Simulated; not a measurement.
# SiC2N4: field gradients as cell or settings change, part 2 of 4

Aim: follow the field gradients at the nuclei of SiC2N4 through further changes. The cell is a structure deposited in the COD. Its positions were relaxed in an earlier run. Planned: ions relaxed at fixed cell; functional r2SCAN at the relaxed positions; a check of total_charge; z stretched by -3 %, ions relaxed.

DFT, PBE, plane-wave PAW, default files, scalar-relativistic, frozen cores, as far as a step names no other. Earlier steps stand in the parts before.

### Step 3. Functional r2SCAN at the relaxed positions

Input file input.yaml:

```yaml
crystal:
  lattice:
    - [6.1885, 0.0, 0.0]
    - [0.0, 6.1885, 0.0]
    - [0.0, 0.0, 6.1885]
  atoms:
    - { symbol: Si, position: [0.0, 0.0, 0.0] }
    - { symbol: Si, position: [0.5, 0.5, 0.5] }
    - { symbol: C, position: [0.75, 0.75, 0.75] }
    - { symbol: C, position: [0.75, 0.25, 0.25] }
    - { symbol: C, position: [0.25, 0.25, 0.75] }
    - { symbol: C, position: [0.25, 0.75, 0.25] }
    - { symbol: "N", position: [0.8567194644, 0.8567194644, 0.8567194644] }
    - { symbol: "N", position: [0.6432805356, 0.3567194644, 0.3567194644] }
    - { symbol: "N", position: [0.1432805356, 0.1432805356, 0.8567194644] }
    - { symbol: "N", position: [0.3567194644, 0.6432805356, 0.3567194644] }
    - { symbol: "N", position: [0.8567194644, 0.1432805356, 0.1432805356] }
    - { symbol: "N", position: [0.6432805356, 0.6432805356, 0.6432805356] }
    - { symbol: "N", position: [0.1432805356, 0.8567194644, 0.1432805356] }
    - { symbol: "N", position: [0.3567194644, 0.3567194644, 0.6432805356] }
kpoints:
  mp_grid: { grid: [5, 5, 5] }
scf:
  occupations: { method: fermi_dirac, width: 0.02 }
hamiltonian:
  xc: r2scan
  pseudopotentials: { kind: paw, frozen_core: stored }
output:
  forces: true
  stress: true
  populations: true
  efg: { quadrupole_moments_barn: { "N": 0.02044 } }
```

Run with:

```bash
$ dft run input.yaml --threads 4 --pin off --max-ram 8192MiB --backend cpu --events-out ev --progress --plain --runs-dir out
```

The program printed:

```text
Warning: RAYON_NUM_THREADS=4 ignored (pool sized by the plan → 4); use --threads N
Engine: dft, x86_64-unknown-linux-gnu
Pseudopotentials: kind: paw
Pseudopotential: Si, paw, valence charge 4, recommended cutoff 500 eV (meta_gga), Si.paw
Pseudopotential: C, paw, valence charge 4, recommended cutoff 500 eV (meta_gga), C.paw
Pseudopotential: N, paw, valence charge 5, recommended cutoff 500 eV (meta_gga), N.paw
Functional definition: r2SCAN
  parameter k0 = 0.174
  parameter k1 = 0.065
  parameter a1 = 4.9479
  exchange = r2scan_x(k0 = k0, k1 = k1, a1 = a1)
  correlation = r2scan_c
Crystal: 14 atoms, lattice volume = 237.004 Å³
Basis set: ecut = 500 eV, 6031 PW (Γ), exchange–correlation on 192×192×192 points (64 copies of the dense FFT grid, shifted against one another)
Bands: 46, of which v1, the nominal top of the filled ones, is band 32 counted from 1 (31 counted from 0)
Symmetry: 48 space group operations
Space group: Pn-3m (ITA 224), of the structure as read, at distance tolerance 6.2e-5 Å
k-points: 10 of 125
Non-local potential: Si, projectors of the file, l = 0: 2, l = 1: 2, l = 2: 2
Non-local potential: C, projectors of the file, l = 0: 2, l = 1: 2, l = 2: 1
Non-local potential: N, projectors of the file, l = 0: 2, l = 1: 2, l = 2: 1
PAW form: soft (Blöchl's): semilocal exchange-correlation on the pseudo side does not see the compensation charge
PAW frozen core: Si, as the file was generated: the input asks for it (`frozen_core: stored`)
PAW frozen core: C, as the file was generated: the input asks for it (`frozen_core: stored`)
PAW frozen core: N, as the file was generated: the input asks for it (`frozen_core: stored`)
PAW one-centre angular grid: Si, 302 points (default); XC on 160 Gauss nodes
PAW one-centre angular grid: C, 302 points (default); XC on 239 of its mesh's 2573 points in the sphere
PAW one-centre angular grid: N, 302 points (default); XC on 160 Gauss nodes
Initial density: superposition of atomic densities (neutral atoms: chi_scale 0, normalization atom), corrected by the library's trained network
Initial wavefunctions: pseudopotential atomic-orbital guess
Functional: x = r2scan, c = r2scan; τ floored in thin density (d = 2e-4 eV/Å³)
SCF iter   1: F=—  HF=-5360.928925 eV  |F-HF|=—  |Δ(HF+E_count)|=         —  Δρ=9.23e-3  dr2=1.94e-1  dr2_τ=3.92e0  ethr=1.77e-3  ⟨swp⟩=8.3  Hψ=2526  notcnv=0  defer=13
preconditioner: auto → Resta (q_TF=auto, 2.193 Å⁻¹)  ε∞=2.4  [insulator: Δε(μ)=4.634 eV  Ē_g=16.229 eV  σ=0.020 eV  W_gap=1.00  n_scr=32 (ndim 8)  ℏωp=19.3 eV  f_vac=0.359  D(μ)=0.00/eV (n_scr^D=0)  ε∞_Penn≈2.4]
SCF iter   2: F=—  HF=-5361.139119 eV  |F-HF|=—  |Δ(HF+E_count)|=   2.10e-1  Δρ=3.82e-3  dr2=1.33e-2  dr2_τ=6.79e-3  ethr=3.03e-4  ⟨swp⟩=3.0  Hψ=971  notcnv=0  defer=78
SCF iter   3: F=—  HF=-5361.141092 eV  |F-HF|=—  |Δ(HF+E_count)|=   1.97e-3  Δρ=1.56e-3  dr2=2.47e-3  dr2_τ=3.60e-4  ethr=2.08e-5  ⟨swp⟩=3.0  Hψ=717  notcnv=0  defer=78
SCF iter   4: F=—  HF=-5361.142014 eV  |F-HF|=—  |Δ(HF+E_count)|=   9.22e-4  Δρ=1.78e-4  dr2=5.25e-5  dr2_τ=1.20e-5  ethr=3.86e-6  ⟨swp⟩=2.9  Hψ=751  notcnv=0  defer=78
SCF iter   5: F=—  HF=-5361.141998 eV  |F-HF|=—  |Δ(HF+E_count)|=   1.66e-5  Δρ=4.93e-5  dr2=5.83e-6  dr2_τ=3.04e-7  ethr=8.21e-8  ⟨swp⟩=2.1  Hψ=640  notcnv=0  defer=78
SCF iter   6: F=—  HF=-5361.142011 eV  |F-HF|=—  |Δ(HF+E_count)|=   1.34e-5  Δρ=9.54e-6  dr2=1.39e-7  dr2_τ=1.16e-8  ethr=9.11e-9  ⟨swp⟩=2.0  Hψ=702  notcnv=0  defer=78
SCF iter   7: F=-5361.142011 eV  HF=-5361.142011 eV  |F-HF|=8.16e-9  |Δ(HF+E_count)|=   2.88e-7  Δρ=9.00e-7  dr2=2.58e-9  dr2_τ=1.11e-10  ethr=1.56e-10  ⟨swp⟩=14.3  Hψ=2851  notcnv=0
SCF 1 converged in 7 iterations: F = -5361.142011 eV  dr2 = 2.58e-9
SCF converged after 7 iterations
Free energy (F): -5361.142011 eV
Harris-Foulkes:  -5361.142011 eV  (|F-HF|=8.16e-9)
Internal energy: -5361.142011 eV  (E = F + TS)
E sigma→0 (E₀):  -5361.142011 eV
Fermi energy:    2.720032 eV
--- Per-component energies (eV) ---
  E_band       = -544.663772
  E_kinetic    = 1577.938265
  E_local      = -4950.621564  (includes V_loc(G=0)·N_el)
  E_nonlocal   = 552.323366
  E_hartree    = 1739.440920
  E_xc         = -776.690505
  E_vxc        = -1055.766448  (∫ρ·V_xc dr)
  E_paw        = -2493.031611  (= ΣΔE_a)
  E_vpaw       = -212.505218  (= ΣTr[D̂ρ^β])
  E_aug_tail   = 0.000207  (compensation charges beyond the density's cutoff)
  E_vtau       = 65.085596  (kinetic-family band-sum trace: ∫τ·v_τ [+ j·A + Jᵃ·Aᵃ] dr)
  E_ewald      = -1010.501089
  E_smearing   = -0.000000  (= −TS)
  E_closure    = 0.000000  (closes the sum)
  Σ components = -5361.142011   (vs F -5361.142011, Δ=0.00e0)
--- Forces (eV/Å), atoms counted from 1 ---
  atom   1  Si     0.00000000     0.00000000    -0.00000000
  atom   2  Si     0.00000000     0.00000000     0.00000000
  atom   3  C      0.00000000    -0.00000000    -0.00000000
  atom   4  C      0.00000000    -0.00000000     0.00000000
  atom   5  C      0.00000000    -0.00000000    -0.00000000
  atom   6  C      0.00000000    -0.00000000     0.00000000
  atom   7  N     -0.27370009    -0.27370009    -0.27370009
  atom   8  N      0.27370009    -0.27370009    -0.27370009
  atom   9  N      0.27370009     0.27370009    -0.27370009
  atom  10  N     -0.27370009     0.27370009    -0.27370009
  atom  11  N     -0.27370009     0.27370009     0.27370009
  atom  12  N      0.27370009     0.27370009     0.27370009
  atom  13  N      0.27370009    -0.27370009     0.27370009
  atom  14  N     -0.27370009    -0.27370009     0.27370009
  max |Σ_I F_I| component: 2.78e-16 eV/Å
--- Stress (GPa, compression-positive) ---
       34.888733       0.000000      -0.000000
        0.000000      34.888733       0.000000
       -0.000000       0.000000      34.888733
  P = ⅓ Tr σ = 34.8887 GPa (348.887 kbar)
--- PAW observables at the nuclei: V_zz in 10²¹ V/m², potentials from the cell's mean, atoms counted from 1 ---
  atom   1  Si V_zz =    -0.000000   η = 0.0000   by run symmetry: forbidden
            electrostatic potential = -1353.381426 V   contact ρ = none
  atom   2  Si V_zz =    -0.000000   η = 0.0000   by run symmetry: forbidden
            electrostatic potential = -1353.381426 V   contact ρ = none
  atom   3  C  V_zz =    -3.495073   η = 0.0000   by run symmetry: allowed
            electrostatic potential = -406.896241 V   contact ρ = none
  atom   4  C  V_zz =    -3.495073   η = 0.0000   by run symmetry: allowed
            electrostatic potential = -406.896241 V   contact ρ = none
  atom   5  C  V_zz =    -3.495073   η = 0.0000   by run symmetry: allowed
            electrostatic potential = -406.896241 V   contact ρ = none
  atom   6  C  V_zz =    -3.495073   η = 0.0000   by run symmetry: allowed
            electrostatic potential = -406.896241 V   contact ρ = none
  atom   7  N  V_zz =    +2.697860   η = 0.0000   by run symmetry: allowed   C_q = +1.3334 MHz
            electrostatic potential = -508.342129 V   contact ρ = none
  atom   8  N  V_zz =    +2.697860   η = 0.0000   by run symmetry: allowed   C_q = +1.3334 MHz
            electrostatic potential = -508.342129 V   contact ρ = none
  atom   9  N  V_zz =    +2.697860   η = 0.0000   by run symmetry: allowed   C_q = +1.3334 MHz
            electrostatic potential = -508.342129 V   contact ρ = none
  atom  10  N  V_zz =    +2.697860   η = 0.0000   by run symmetry: allowed   C_q = +1.3334 MHz
            electrostatic potential = -508.342129 V   contact ρ = none
  atom  11  N  V_zz =    +2.697860   η = 0.0000   by run symmetry: allowed   C_q = +1.3334 MHz
            electrostatic potential = -508.342129 V   contact ρ = none
  atom  12  N  V_zz =    +2.697860   η = 0.0000   by run symmetry: allowed   C_q = +1.3334 MHz
            electrostatic potential = -508.342129 V   contact ρ = none
  atom  13  N  V_zz =    +2.697860   η = 0.0000   by run symmetry: allowed   C_q = +1.3334 MHz
            electrostatic potential = -508.342129 V   contact ρ = none
  atom  14  N  V_zz =    +2.697860   η = 0.0000   by run symmetry: allowed   C_q = +1.3334 MHz
            electrostatic potential = -508.342129 V   contact ρ = none
--- Band table (eV; the first three rows and the last of 10) ---
  k-point 0: bands = ["-20.0542", "-19.4378", "-19.4378", "-19.4378", "-18.5425", "-17.4753", "-17.4753", "-17.4753", "-12.5528", "-11.2483", "-8.7403", "-8.7403", "-8.7403", "-7.9335", "-7.9335", "-7.9335", "-5.6405", "-5.6405", "-5.0832", "-5.0832", "-5.0832", "-4.6976", "-4.6976", "-4.6976", "-1.9081", "-1.9081", "-1.9081", "-1.8177", "-1.8177", "0.3790", "0.3790", "0.3790", "5.0172", "5.8128", "5.8128", "5.8128", "6.7083", "6.7083", "8.7887", "8.7887", "8.7887", "9.3474", "9.3474", "9.5955", "9.5955", "9.5955"]
  k-point 1: bands = ["-20.0153", "-19.5393", "-19.4376", "-19.4376", "-18.4042", "-17.5651", "-17.4754", "-17.4754", "-12.4399", "-11.3979", "-8.7582", "-8.7582", "-8.6292", "-7.9888", "-7.9048", "-7.9048", "-5.5973", "-5.5738", "-5.1471", "-5.0841", "-5.0841", "-4.8263", "-4.7498", "-4.7498", "-1.8864", "-1.8114", "-1.7415", "-1.7415", "-1.5968", "0.1517", "0.1926", "0.1926", "5.2209", "5.8788", "6.0483", "6.0483", "6.5707", "6.9958", "7.9310", "8.8187", "8.8187", "9.2981", "9.3651", "9.3651", "9.4281", "9.7940"]
  k-point 2: bands = ["-19.9026", "-19.7309", "-19.4374", "-19.4374", "-18.1111", "-17.8016", "-17.4755", "-17.4755", "-12.1404", "-11.7497", "-8.7851", "-8.7851", "-8.3865", "-8.1486", "-7.8599", "-7.8599", "-5.4746", "-5.3835", "-5.3031", "-5.1062", "-5.0851", "-5.0851", "-4.8303", "-4.8303", "-1.8413", "-1.8116", "-1.3995", "-1.3995", "-1.0556", "-0.4034", "-0.1799", "-0.1799", "5.7655", "6.1207", "6.2483", "6.5221", "6.5221", "6.8479", "7.7129", "8.5122", "8.5122", "8.5747", "9.3376", "9.3376", "9.6711", "10.0666"]
  k-point 9: bands = ["-20.0019", "-19.5220", "-19.4456", "-19.4456", "-18.4456", "-17.5399", "-17.4748", "-17.4748", "-12.4670", "-11.3605", "-8.7458", "-8.7458", "-8.6711", "-7.9745", "-7.9481", "-7.9481", "-5.3855", "-5.3855", "-5.3111", "-5.2922", "-5.2922", "-4.7139", "-4.7139", "-4.6303", "-1.8224", "-1.8224", "-1.7774", "-1.6083", "-1.6083", "0.1182", "0.1182", "0.3469", "5.6260", "5.8464", "5.8464", "6.8459", "6.8459", "7.1152", "7.6679", "7.6679", "8.3469", "8.5453", "8.5453", "9.2469", "9.2469", "9.4626"]
--- Löwdin populations: 14 sites ---
  site symbol       q [e]
     0     Si      2.2620
     1     Si      2.2620
     2      C      3.4960
     3      C      3.4960
     4      C      3.4960
     5      C      3.4960
     6      N      5.5562
     7      N      5.5562
     8      N      5.5562
     9      N      5.5562
    10      N      5.5562
    11      N      5.5562
    12      N      5.5562
    13      N      5.5562
  spilling = 0.016288 (of n_electrons = 64.000000)
```

It took 7.2 s on 4 threads of Intel Xeon Platinum 8259CL at 2.50GHz (Skylake/Cascade Lake), shared host; peak memory 1.1 GiB.

The run ends with gap on the mesh 4.64 eV, largest force 0.474 eV/Å, pressure 34.9 GPa.

Against step 2 (V_zz in 10²¹ V/m²):

```csv
site,atoms,"V_zz, PBE, rigid cores","V_zz, r2SCAN, rigid cores","η, PBE, rigid cores","η, r2SCAN, rigid cores"
Si,"1, 2",0.00,0.00,–,–
C,"3, 4, 5, …",-2.96,-3.50,0.00,0.00
N,"7, 8, 9, …",2.61,2.70,0.00,0.00
```

The sizes of the gradients above 0.15 moved by 18 % at C (-2.96 to -3.50). The cutoff follows the datasets, from 420 to 500 eV. With rigid cores the core electrons don't respond to the crystal's field.

(Continued in part 3 of 4.)
